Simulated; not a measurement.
# SbAsF2: a trial structure relaxed, part 3 of 3

Where does this trial cell of SbAsF2 go when cell and atoms are let free?

DFT PBE, scalar-relativistic, plane waves, PAW.

### Step 4. Coarse relaxation, continued

The end of the coarse run is made exact in the group found at a tolerance of 0.06 Å and reduced to its primitive cell.

input.yaml

```yaml
crystal:
  lattice:
    - [4.6867920875, 0.0, 0.0]
    - [0.0, 4.6867920875, 0.0]
    - [0.0, 0.0, 3.3038132434]
  atoms:
    - { symbol: Sb, position: [0.0, 0.0, 0.0] }
    - { symbol: As, position: [0.5, 0.5, 0.5] }
    - { symbol: F, position: [0.0, 0.5, 0.0] }
    - { symbol: F, position: [0.5, 0.0, 0.0] }
basis:
  ecutwfc: 420
kpoints:
  mp_grid: { grid: [4, 4, 6] }
hamiltonian:
  xc: pbe
scf:
  occupations: { method: gaussian, width: 0.1 }
  lower_state_search: "off"
output:
  forces: true
  stress: true
  eigenvalues: true
relax:
  adjacent_minimum: "off"
  f_tol: 0.04
  max_steps: 70
  cell: { stress_tol: 0.4 }
```

Run with:

```sh
> dft run input.yaml --threads 1 --pin off --max-ram 2560MiB --backend cpu --events-out ev --progress --plain --runs-dir out
```

Output:

```text
Warning: RAYON_NUM_THREADS=1 ignored (pool sized by the plan → 1); use --threads N
Engine: dft, aarch64-unknown-linux-gnu
Pseudopotentials: kind: paw
Pseudopotential: Sb, paw, valence charge 15, recommended cutoff 420 eV (normal), Sb.paw
Pseudopotential: As, paw, valence charge 15, recommended cutoff 420 eV (normal), As.paw
Pseudopotential: F, paw, valence charge 7, recommended cutoff 420 eV (normal), F.paw
Functional definition: PBE
  parameter kappa = 0.804
  parameter beta = 0.06672455060314922
  exchange = pbe_x(kappa = kappa, mu = beta*pi^2/3)
  correlation = pbe_c(beta = beta)
Crystal: 4 atoms, lattice volume = 72.572 Å³
Basis set: ecut = 420 eV, 1459 PW (Γ), exchange–correlation on 64×64×48 points (8 copies of the dense FFT grid, shifted against one another)
Bands: 27, of which v1, the nominal top of the filled ones, is band 22 counted from 1 (21 counted from 0)
Symmetry: 16 space group operations
Space group: P4/mmm (ITA 123), of the structure as read, at distance tolerance 4.2e-5 Å
k-points: 24 of 96
Non-local potential: Sb, projectors of the file, l = 0: 2, l = 1: 2, l = 2: 2, l = 3: 2
Non-local potential: As, projectors of the file, l = 0: 2, l = 1: 2, l = 2: 3, l = 3: 1
Non-local potential: F, projectors of the file, l = 0: 2, l = 1: 2, l = 2: 1
PAW form: soft (Blöchl's): semilocal exchange-correlation on the pseudo side does not see the compensation charge
PAW one-centre angular grid: Sb, 590 points (default); XC on 64 Gauss nodes
PAW one-centre angular grid: As, 590 points (default); XC on 64 Gauss nodes
PAW one-centre angular grid: F, 110 points (default); XC on 64 Gauss nodes
Initial density: superposition of atomic densities (neutral atoms: chi_scale 0, normalization atom), corrected by the library's trained network
Initial wavefunctions: pseudopotential atomic-orbital guess
Functional: x = pbe(κ = 0.804, μ = 0.2195149727645171), c = pbe(β = 0.06672455060314922)
SCF iter   1: F=—  HF=-12954.367006 eV  |F-HF|=—  |Δ(HF+E_count)|=         —  Δρ=4.32e-3  dr2=1.86e-2  ethr=1.77e-3  ⟨swp⟩=6.0  Hψ=2898  notcnv=0
preconditioner: auto → Kerker (q_TF=auto, 2.510 Å⁻¹)  [metal: Δε(μ)=0.035 eV  Ē_g=8.520 eV  σ=0.100 eV  W_gap=0.19  n_scr=18 (ndim 8)  ℏωp=19.5 eV  f_vac=0.000  D(μ)=2.31/eV (n_scr^D=18)]
SCF iter   2: F=—  HF=-12954.363908 eV  |F-HF|=—  |Δ(HF+E_count)|=   3.10e-3  Δρ=2.45e-3  dr2=7.03e-3  ethr=4.23e-5  ⟨swp⟩=1.1  Hψ=846  notcnv=0
SCF iter   3: F=—  HF=-12954.362380 eV  |F-HF|=—  |Δ(HF+E_count)|=   1.53e-3  Δρ=1.18e-3  dr2=7.68e-4  ethr=1.60e-5  ⟨swp⟩=2.2  Hψ=1074  notcnv=0
SCF iter   4: F=—  HF=-12954.362127 eV  |F-HF|=—  |Δ(HF+E_count)|=   2.53e-4  Δρ=3.91e-4  dr2=1.18e-4  ethr=1.75e-6  ⟨swp⟩=2.0  Hψ=1166  notcnv=0
SCF iter   5: F=—  HF=-12954.362152 eV  |F-HF|=—  |Δ(HF+E_count)|=   2.49e-5  Δρ=2.45e-4  dr2=2.82e-5  ethr=2.67e-7  ⟨swp⟩=2.0  Hψ=1102  notcnv=0
SCF iter   6: F=—  HF=-12954.362351 eV  |F-HF|=—  |Δ(HF+E_count)|=   1.98e-4  Δρ=8.42e-5  dr2=4.39e-6  ethr=6.42e-8  ⟨swp⟩=2.0  Hψ=1139  notcnv=0
SCF iter   7: F=—  HF=-12954.362351 eV  |F-HF|=—  |Δ(HF+E_count)|=   8.24e-7  Δρ=3.33e-5  dr2=9.33e-7  ethr=9.98e-9  ⟨swp⟩=2.0  Hψ=1052  notcnv=0
SCF iter   8: F=—  HF=-12954.362352 eV  |F-HF|=—  |Δ(HF+E_count)|=   2.11e-7  Δρ=1.43e-5  dr2=1.10e-7  ethr=2.12e-9  ⟨swp⟩=2.0  Hψ=1166  notcnv=0
SCF iter   9: F=-12954.362352 eV  HF=-12954.362352 eV  |F-HF|=3.74e-9  |Δ(HF+E_count)|=  8.40e-10  Δρ=3.00e-6  dr2=8.50e-9  ethr=2.27e-10  ⟨swp⟩=6.5  Hψ=2513  notcnv=0
SCF 1 converged in 9 iterations: F = -12954.362352 eV  dr2 = 8.50e-9
relax step   1: F+E_penalty+E_count = -12954.36235159 eV  Δ(F+E_penalty+E_count) = +0.000e0 eV  max|allowed force component| = 1.199e-28 eV/Å  Δτ_max = 0.0000 Å  P = -0.992 GPa  Ω = 72.572 Å³  (9 SCF iters, dr2 threshold 1.00e-7 eV, accepted)
Crystal: 4 atoms, lattice volume = 69.847 Å³
Basis set: ecut = 420 eV, 1411 PW (Γ), exchange–correlation on 64×64×48 points (8 copies of the dense FFT grid, shifted against one another)
Initial density: handed on by an earlier stage of this run
Initial wavefunctions: those handed on with the density
iter 1 solved again at ethr=1.09e-4 eV; its pass at ethr=3.10e-3 eV (dr2=4.81e-2 eV) is discarded
SCF iter   1: F=—  HF=-12954.478140 eV  |F-HF|=—  |Δ(HF+E_count)|=         —  Δρ=7.25e-3  dr2=4.84e-2  ethr=1.09e-4  ⟨swp⟩=1.7  Hψ=3582  notcnv=0
preconditioner: auto → Kerker (q_TF=auto, 2.526 Å⁻¹)  [metal: Δε(μ)=0.075 eV  Ē_g=8.586 eV  σ=0.100 eV  W_gap=0.40  n_scr=18 (ndim 8)  ℏωp=19.9 eV  f_vac=0.000  D(μ)=2.86/eV (n_scr^D=22)]
SCF iter   2: F=—  HF=-12954.470074 eV  |F-HF|=—  |Δ(HF+E_count)|=   8.07e-3  Δρ=3.79e-3  dr2=1.83e-2  ethr=1.09e-4  ⟨swp⟩=1.0  Hψ=648  notcnv=0
SCF iter   3: F=—  HF=-12954.464887 eV  |F-HF|=—  |Δ(HF+E_count)|=   5.19e-3  Δρ=8.77e-4  dr2=1.25e-3  ethr=4.17e-5  ⟨swp⟩=2.0  Hψ=796  notcnv=0
SCF iter   4: F=—  HF=-12954.464603 eV  |F-HF|=—  |Δ(HF+E_count)|=   2.84e-4  Δρ=3.74e-4  dr2=1.36e-4  ethr=2.84e-6  ⟨swp⟩=2.0  Hψ=1145  notcnv=0
SCF iter   5: F=—  HF=-12954.464821 eV  |F-HF|=—  |Δ(HF+E_count)|=   2.19e-4  Δρ=2.07e-4  dr2=3.64e-5  ethr=3.09e-7  ⟨swp⟩=2.0  Hψ=1163  notcnv=0
SCF iter   6: F=—  HF=-12954.464826 eV  |F-HF|=—  |Δ(HF+E_count)|=   5.14e-6  Δρ=5.31e-5  dr2=3.25e-6  ethr=8.28e-8  ⟨swp⟩=2.0  Hψ=1149  notcnv=0
SCF iter   7: F=-12954.464828 eV  HF=-12954.464828 eV  |F-HF|=7.57e-10  |Δ(HF+E_count)|=   1.50e-6  Δρ=1.20e-5  dr2=1.89e-7  ethr=9.09e-10  ⟨swp⟩=4.0  Hψ=2944  notcnv=0
SCF 2 converged in 7 iterations: F = -12954.464828 eV  dr2 = 1.89e-7
relax step   2: F+E_penalty+E_count = -12954.46482793 eV  Δ(F+E_penalty+E_count) = -1.025e-1 eV  max|allowed force component| = 9.466e-30 eV/Å  Δτ_max = 0.0000 Å  P = +0.752 GPa  Ω = 69.847 Å³  energy of the carried Pulay correction = +6.636e-3 eV  (7 SCF iters, dr2 threshold 4.00e-7 eV, accepted)
Crystal: 4 atoms, lattice volume = 70.867 Å³
Basis set: ecut = 420 eV, 1365 PW (Γ), exchange–correlation on 64×64×48 points (8 copies of the dense FFT grid, shifted against one another)
iter 1 solved again at ethr=3.74e-4 eV; its pass at ethr=3.10e-3 eV (dr2=1.65e-1 eV) is discarded
SCF iter   1: F=—  HF=-12954.532313 eV  |F-HF|=—  |Δ(HF+E_count)|=         —  Δρ=1.01e-2  dr2=1.65e-1  ethr=3.74e-4  ⟨swp⟩=1.0  Hψ=3986  notcnv=0
preconditioner: auto → Kerker (q_TF=auto, 2.520 Å⁻¹)  [metal: Δε(μ)=0.045 eV  Ē_g=8.466 eV  σ=0.100 eV  W_gap=0.24  n_scr=18 (ndim 8)  ℏωp=19.7 eV  f_vac=0.000  D(μ)=2.70/eV (n_scr^D=22)]
SCF iter   2: F=—  HF=-12954.511093 eV  |F-HF|=—  |Δ(HF+E_count)|=   2.12e-2  Δρ=6.31e-3  dr2=7.29e-2  ethr=3.74e-4  ⟨swp⟩=1.0  Hψ=648  notcnv=0
SCF iter   3: F=—  HF=-12954.498437 eV  |F-HF|=—  |Δ(HF+E_count)|=   1.27e-2  Δρ=1.37e-3  dr2=6.46e-4  ethr=1.66e-4  ⟨swp⟩=2.0  Hψ=1245  notcnv=0
SCF iter   4: F=—  HF=-12954.497393 eV  |F-HF|=—  |Δ(HF+E_count)|=   1.04e-3  Δρ=8.70e-4  dr2=3.14e-4  ethr=1.47e-6  ⟨swp⟩=2.8  Hψ=1262  notcnv=0
SCF iter   5: F=—  HF=-12954.498036 eV  |F-HF|=—  |Δ(HF+E_count)|=   6.43e-4  Δρ=3.42e-4  dr2=2.45e-4  ethr=7.13e-7  ⟨swp⟩=2.0  Hψ=1164  notcnv=0
SCF iter   6: F=—  HF=-12954.498000 eV  |F-HF|=—  |Δ(HF+E_count)|=   3.58e-5  Δρ=6.21e-5  dr2=5.70e-6  ethr=5.57e-7  ⟨swp⟩=1.2  Hψ=651  notcnv=0
SCF iter   7: F=-12954.497999 eV  HF=-12954.497999 eV  |F-HF|=2.61e-7  |Δ(HF+E_count)|=   8.25e-7  Δρ=1.63e-5  dr2=2.79e-7  ethr=9.09e-10  ⟨swp⟩=5.0  Hψ=3412  notcnv=0
SCF 3 converged in 7 iterations: F = -12954.497999 eV  dr2 = 2.79e-7
relax step   3: F+E_penalty+E_count = -12954.49799899 eV  Δ(F+E_penalty+E_count) = -3.317e-2 eV  max|allowed force component| = 1.262e-29 eV/Å  Δτ_max = 0.0000 Å  P = -1.101 GPa  Ω = 70.867 Å³  energy of the carried Pulay correction = +4.814e-3 eV  (7 SCF iters, dr2 threshold 4.00e-7 eV, accepted)
Crystal: 4 atoms, lattice volume = 69.864 Å³
Basis set: ecut = 420 eV, 1359 PW (Γ), exchange–correlation on 64×64×48 points (8 copies of the dense FFT grid, shifted against one another)
iter 1 solved again at ethr=5.49e-5 eV; its pass at ethr=3.10e-3 eV (dr2=2.42e-2 eV) is discarded
SCF iter   1: F=—  HF=-12954.518430 eV  |F-HF|=—  |Δ(HF+E_count)|=         —  Δρ=3.95e-3  dr2=2.45e-2  ethr=5.49e-5  ⟨swp⟩=1.8  Hψ=3502  notcnv=0
preconditioner: auto → Kerker (q_TF=auto, 2.526 Å⁻¹)  [metal: Δε(μ)=0.034 eV  Ē_g=8.547 eV  σ=0.100 eV  W_gap=0.19  n_scr=18 (ndim 8)  ℏωp=19.9 eV  f_vac=0.000  D(μ)=3.39/eV (n_scr^D=38)]
SCF iter   2: F=—  HF=-12954.515049 eV  |F-HF|=—  |Δ(HF+E_count)|=   3.38e-3  Δρ=2.39e-3  dr2=1.06e-2  ethr=5.49e-5  ⟨swp⟩=1.0  Hψ=648  notcnv=0
SCF iter   3: F=—  HF=-12954.512737 eV  |F-HF|=—  |Δ(HF+E_count)|=   2.31e-3  Δρ=5.38e-4  dr2=4.13e-4  ethr=2.41e-5  ⟨swp⟩=1.9  Hψ=863  notcnv=0
SCF iter   4: F=—  HF=-12954.512597 eV  |F-HF|=—  |Δ(HF+E_count)|=   1.40e-4  Δρ=3.13e-4  dr2=6.48e-5  ethr=9.39e-7  ⟨swp⟩=2.0  Hψ=1167  notcnv=0
SCF iter   5: F=—  HF=-12954.513057 eV  |F-HF|=—  |Δ(HF+E_count)|=   4.60e-4  Δρ=1.02e-4  dr2=1.45e-5  ethr=1.47e-7  ⟨swp⟩=2.0  Hψ=1163  notcnv=0
SCF iter   6: F=—  HF=-12954.513054 eV  |F-HF|=—  |Δ(HF+E_count)|=   2.79e-6  Δρ=2.63e-5  dr2=8.00e-7  ethr=3.30e-8  ⟨swp⟩=2.0  Hψ=872  notcnv=0
SCF iter   7: F=-12954.513054 eV  HF=-12954.513054 eV  |F-HF|=1.34e-8  |Δ(HF+E_count)|=   8.57e-8  Δρ=7.97e-6  dr2=7.29e-8  ethr=9.09e-10  ⟨swp⟩=6.5  Hψ=2954  notcnv=0
SCF 4 converged in 7 iterations: F = -12954.513054 eV  dr2 = 7.29e-8
relax step   4: F+E_penalty+E_count = -12954.51305395 eV  Δ(F+E_penalty+E_count) = -1.505e-2 eV  max|allowed force component| = 3.057e-29 eV/Å  Δτ_max = 0.0000 Å  P = +0.035 GPa  Ω = 69.864 Å³  energy of the carried Pulay correction = +6.975e-3 eV  (7 SCF iters, dr2 threshold 4.00e-7 eV, accepted)
Basis set: ecut = 420 eV, 1359 PW (Γ), exchange–correlation on 72×72×48 points (8 copies of the dense FFT grid, shifted against one another)
Initial wavefunctions: pseudopotential atomic-orbital guess (no wavefunctions were taken with the density)
iter 1 solved again at ethr=1.02e-7 eV; its pass at ethr=3.10e-3 eV (dr2=4.51e-5 eV) is discarded
SCF iter   1: F=—  HF=-12954.513828 eV  |F-HF|=—  |Δ(HF+E_count)|=         —  Δρ=3.67e-4  dr2=1.05e-5  ethr=1.02e-7  ⟨swp⟩=3.1  Hψ=4440  notcnv=0
preconditioner: auto → Kerker (q_TF=auto, 2.526 Å⁻¹)  [metal: Δε(μ)=0.022 eV  Ē_g=8.565 eV  σ=0.100 eV  W_gap=0.12  n_scr=18 (ndim 8)  ℏωp=19.9 eV  f_vac=0.000  D(μ)=3.48/eV (n_scr^D=38)]
SCF iter   2: F=—  HF=-12954.513856 eV  |F-HF|=—  |Δ(HF+E_count)|=   2.80e-5  Δρ=1.92e-4  dr2=2.91e-6  ethr=2.38e-8  ⟨swp⟩=1.8  Hψ=877  notcnv=0
SCF iter   3: F=—  HF=-12954.513886 eV  |F-HF|=—  |Δ(HF+E_count)|=   3.00e-5  Δρ=6.43e-6  dr2=1.10e-8  ethr=6.61e-9  ⟨swp⟩=2.0  Hψ=936  notcnv=0
SCF iter   4: F=—  HF=-12954.513886 eV  |F-HF|=—  |Δ(HF+E_count)|=   2.43e-9  Δρ=3.38e-6  dr2=6.17e-9  ethr=2.51e-11  ⟨swp⟩=2.1  Hψ=1185  notcnv=0
iter 5 did not close the SCF: its close was put off for the readings that it lacked (scf_convergence_deferred on its scf_iter line)
SCF iter   5: F=-12954.513886 eV  HF=-12954.513886 eV  |F-HF|=5.91e-10  |Δ(HF+E_count)|=   3.17e-9  Δρ=1.23e-6  dr2=1.54e-9  ethr=1.40e-11  ⟨swp⟩=2.0  Hψ=1122  notcnv=0
SCF iter   6: F=-12954.513886 eV  HF=-12954.513886 eV  |F-HF|=4.91e-11  |Δ(HF+E_count)|=  2.55e-11  Δρ=3.07e-7  dr2=1.33e-10  ethr=3.49e-12  ⟨swp⟩=2.7  Hψ=2241  notcnv=0
SCF 5 converged in 6 iterations: F = -12954.513886 eV  dr2 = 1.33e-10
relax step   5: F+E_penalty+E_count = -12954.51388561 eV  Δ(F+E_penalty+E_count) = -8.317e-4 eV  max|allowed force component| = 2.677e-29 eV/Å  Δτ_max = 0.0000 Å  P = +0.031 GPa  Ω = 69.864 Å³  stress off target by 2.77e-1 GPa  SCF on the basis re-selected at this cell (its energy is not comparable with the rows above)  (6 SCF iters)
basis re-selected at this cell: Δ(F+E_penalty+E_count) = -8.317e-4 eV, ΔP = -0.004 GPa vs the last step (what re-selecting the basis moved, of the pressure what is left beyond the Pulay correction that the steps carried, after the strain that the cell walked since its last selection, with what the two solves' SCF thresholds leave and, on support functions, any second-order correction that the steps lacked; it is no measure of the basis error at this ecutwfc). The dense FFT grid was sized anew with the basis: this SCF ran on 36×36×24 points, the steps before it on 32×32×24, so part of this shift can come from that change (see relax.cell in the input reference). This SCF's stress stands 2.77e-1 GPa from its target on what of the cell is left free (relax.cell.stress_tol is 4.00e-1 GPa) and its largest allowed force component is 2.68e-29 eV/Å (relax.f_tol is 4.00e-2 eV/Å): within both
SCF converged after 6 iterations
Free energy (F): -12954.513886 eV
Harris-Foulkes:  -12954.513886 eV  (|F-HF|=4.91e-11)
Internal energy: -12954.496466 eV  (E = F + TS)
E sigma→0 (E₀):  -12954.505176 eV
Entropy (-TS):   -0.017419 eV (-4.355 meV/atom)
Fermi energy:    8.739477 eV
--- Per-component energies (eV) ---
  E_band       = -481.409078
  E_kinetic    = 716.429649
  E_local      = -4148.888060  (includes V_loc(G=0)·N_el)
  E_nonlocal   = -164.726625
  E_hartree    = 1939.218720
  E_xc         = -374.857047
  E_vxc        = -376.543952  (∫ρ·V_xc dr)
  E_paw        = -6806.298489  (= ΣΔE_a)
  E_vpaw       = -386.121711  (= ΣTr[D̂ρ^β])
  E_aug_tail   = 0.004057  (compensation charges beyond the density's cutoff)
  E_ewald      = -4115.378671
  E_smearing   = -0.017419  (= −TS)
  E_closure    = -0.000000  (closes the sum)
  Σ components = -12954.513886   (vs F -12954.513886, Δ=0.00e0)
--- Forces (eV/Å), atoms counted from 1 ---
  atom   1  Sb     0.00000000     0.00000000     0.00000000
  atom   2  As    -0.00000000     0.00000000    -0.00000000
  atom   3  F     -0.00000000    -0.00000000     0.00000000
  atom   4  F     -0.00000000     0.00000000    -0.00000000
  max |Σ_I F_I| component: 4.73e-29 eV/Å
--- Stress (GPa, compression-positive) ---
        0.184552      -0.000000      -0.000000
       -0.000000       0.184552      -0.000000
       -0.000000      -0.000000      -0.277350
  P = ⅓ Tr σ = 0.0306 GPa (0.306 kbar)
--- Band table (eV; the first three rows and the last of 24) ---
  k-point 0: bands = ["-27.6105", "-27.6071", "-27.5459", "-27.5459", "-27.5456", "-21.3861", "-21.3688", "-21.2892", "-21.1928", "-21.1928", "-15.0229", "-14.7494", "-2.4460", "-0.9031", "1.3700", "1.3700", "3.2905", "3.2905", "4.3256", "4.5711", "8.9497", "8.9497", "11.6002", "11.6002", "12.7414", "14.7708", "14.7838"]
  k-point 1: bands = ["-27.6103", "-27.6069", "-27.5480", "-27.5480", "-27.5383", "-21.3843", "-21.3673", "-21.2390", "-21.2085", "-21.2085", "-14.9785", "-14.7204", "-2.1683", "-0.5001", "1.5432", "1.5432", "3.4095", "3.4095", "4.0488", "4.2613", "8.9020", "8.9020", "10.2131", "11.6337", "11.8500", "11.8500", "15.1881"]
  k-point 2: bands = ["-27.6099", "-27.6064", "-27.5522", "-27.5522", "-27.5235", "-21.3806", "-21.3643", "-21.2398", "-21.2398", "-21.1380", "-14.8881", "-14.6615", "-1.4805", "0.6323", "1.9065", "1.9065", "3.5445", "3.6871", "3.6871", "3.6962", "7.1571", "7.8075", "8.7420", "8.7420", "12.4847", "12.4847", "16.4405"]
  k-point 23: bands = ["-27.6098", "-27.6061", "-27.5544", "-27.5544", "-27.5161", "-21.3636", "-21.3567", "-21.2559", "-21.2559", "-21.0780", "-14.7668", "-14.7668", "-0.7634", "-0.4597", "2.3896", "2.9176", "2.9176", "3.3975", "4.2013", "4.4806", "6.4807", "7.5647", "9.5862", "9.5862", "10.1574", "10.1574", "17.2314"]
--- Relaxed structure (4 steps of the walk, 4 accepted, 1 SCFs on fresh bases) ---
  F+E_penalty+E_count = -12954.51388561 eV   max|allowed force component| = 2.677e-29 eV/Å   (the final SCF, on the basis selected at the relaxed cell)
  cell:  # Å, volume = 69.8643 Å³
    - [4.809159092418371, 1.2984098519460792e-33, 0.0]
    - [1.2984098519460792e-33, 4.809159092418371, 0.0]
    - [0.0, 0.0, 3.020764375755971]
  atoms:
    - { symbol: Sb, position: [-9.938973506302394e-36, 1.0564744470865501e-35, 0.0] }
    - { symbol: As, position: [0.49999999999999994, 0.49999999999999994, 0.5] }
    - { symbol: F, position: [2.2445614447360194e-35, 0.49999999999999994, 0.0] }
    - { symbol: F, position: [0.49999999999999994, -3.0568096486388756e-35, 0.0] }
```

It took 13 s on 1 thread of Arm Neoverse V2, shared host; peak memory 0.37 GiB.

Relaxation path:

| step | E - E(step 1) (eV/cell) | largest force component (eV/Å) | pressure (GPa) | volume (Å³) |
| --- | --- | --- | --- | --- |
| 1 | 0.0000 | 0.0000 | -0.99 | 72.57 |
| 2 | -0.1025 | 0.0000 | 0.75 | 69.85 |
| 3 | -0.1356 | 0.0000 | -1.10 | 70.87 |
| 4 | -0.1507 | 0.0000 | 0.03 | 69.86 |
| 5 | -0.1515 | 0.0000 | 0.03 | 69.86 |

Step 1 is the start. Step 5 repeats the geometry before it on a plane-wave basis chosen anew for that cell, so its energy need not be comparable with the rows above.

|  | before | after | change |
| --- | --- | --- | --- |
| a (Å) | 4.687 | 4.809 | +2.6 % |
| b (Å) | 4.687 | 4.809 | +2.6 % |
| c (Å) | 3.304 | 3.021 | -8.6 % |
| volume (Å³/atom) | 18.14 | 17.47 | -3.7 % |
| shortest distance (Å) | 2.343 | 2.405 | +2.6 % |
| space group (0.01 Å) | P4/mmm | P4/mmm | same |

Forces and stress were held to the start's 16 operations: a distortion of lower symmetry was not tested.

### Step 5. Full relaxation

The end of the coarse run is made exact in the group found at a tolerance of 0.06 Å and reduced to its primitive cell.

input.yaml

```yaml
crystal:
  lattice:
    - [4.8091590924, 0.0, 0.0]
    - [0.0, 4.8091590924, 0.0]
    - [0.0, 0.0, 3.0207643758]
  atoms:
    - { symbol: Sb, position: [0.0, 0.0, 0.0] }
    - { symbol: As, position: [0.5, 0.5, 0.5] }
    - { symbol: F, position: [0.0, 0.5, 0.0] }
    - { symbol: F, position: [0.5, 0.0, 0.0] }
basis:
  ecutwfc: 420
kpoints:
  mp_grid: { grid: [10, 10, 16] }
hamiltonian:
  xc: pbe
scf:
  occupations: { method: gaussian, width: 0.1 }
output:
  forces: true
  stress: true
  eigenvalues: true
relax:
  adjacent_minimum: "off"
  f_tol: 0.01
  max_steps: 80
  cell: { stress_tol: 0.05 }
```

Run with:

```sh
> dft run input.yaml --threads 1 --pin off --max-ram 2560MiB --backend cpu --events-out ev --progress --plain --runs-dir out
```

Output, cut to the lines that bear on the results:

```text
Warning: RAYON_NUM_THREADS=1 ignored (pool sized by the plan → 1); use --threads N
[...]
[... 5 set-up lines as earlier in the session ...]
[...]
Crystal: 4 atoms, lattice volume = 69.864 Å³
[...]
  F+E_penalty+E_count = -12954.38909203 eV   max|allowed force component| = 2.337e-29 eV/Å   (the final SCF, on the basis selected at the relaxed cell)
  cell:  # Å, volume = 69.7865 Å³
    - [4.808315019830836, 0.0, 0.0]
    - [0.0, 4.808315019830836, 0.0]
    - [0.0, 0.0, 3.018462849639363]
  atoms:
    - { symbol: Sb, position: [-3.030910325514347e-37, 3.9108520329217376e-38, 0.0] }
    - { symbol: As, position: [0.5, 0.5, 0.49999999999999994] }
    - { symbol: F, position: [9.09273097654304e-37, 0.5, 0.0] }
    - { symbol: F, position: [0.5, 3.9108520329217376e-38, 0.0] }
```

It took 76 s on 1 thread of Arm Neoverse V2, shared host; peak memory 0.56 GiB.

Relaxation path:

```
step  energy from step 1 (eV/cell)  largest force component (eV/Å)  pressure (GPa)  volume (Å³)
   1                        0.0000                          0.0000           -0.08        69.86
   2                       -0.0004                          0.0000            0.10        69.70
   3                       -0.0002                          0.0000            0.00        69.79
   4                        0.0000                          0.0000            0.00        69.79
```

Step 1 is the start. Step 4 repeats the geometry before it on a plane-wave basis chosen anew for that cell, so its energy need not be comparable with the rows above. Step 2 was tried and not accepted.

|  | before | after | change |
| --- | --- | --- | --- |
| a (Å) | 4.809 | 4.808 | 0.0 % |
| b (Å) | 4.809 | 4.808 | 0.0 % |
| c (Å) | 3.021 | 3.018 | -0.1 % |
| volume (Å³/atom) | 17.47 | 17.45 | -0.1 % |
| shortest distance (Å) | 2.405 | 2.404 | 0.0 % |
| space group (0.01 Å) | P4/mmm | P4/mmm | same |

Forces and stress were held to the start's 16 operations: a distortion of lower symmetry was not tested.

### Step 6. Results

This closing draws on all 3 parts. Changes of volume or cell count from the first structure of part 1.

| quantity | value |
| --- | --- |
| symmetry at the end (tolerance 0.05 Å) | space group P4/mmm (No. 123) |
| conventional cell | a = 4.808 Å, b = 4.808 Å, c = 3.018 Å, α = 90.00°, β = 90.00°, γ = 90.00° |
| volume | 17.45 Å³/atom |
| energy over the elements (uncorrected; H, N, O, F and Cl as molecules) | -0.64 eV/atom |
| gap on the mesh | none (metal) |

In words: The symmetry goes from space group P-4m2 (No. 115) to space group P4/mmm (No. 123), and the volume per atom shrinks by 28.9 % from the first guess. It lies below the elements, which doesn't yet make it stable: competing phases were not computed in this session. No finished test with a distortion of lower symmetry is shown, so the end may be a saddle point. The runs treat Sb without spin-orbit coupling.
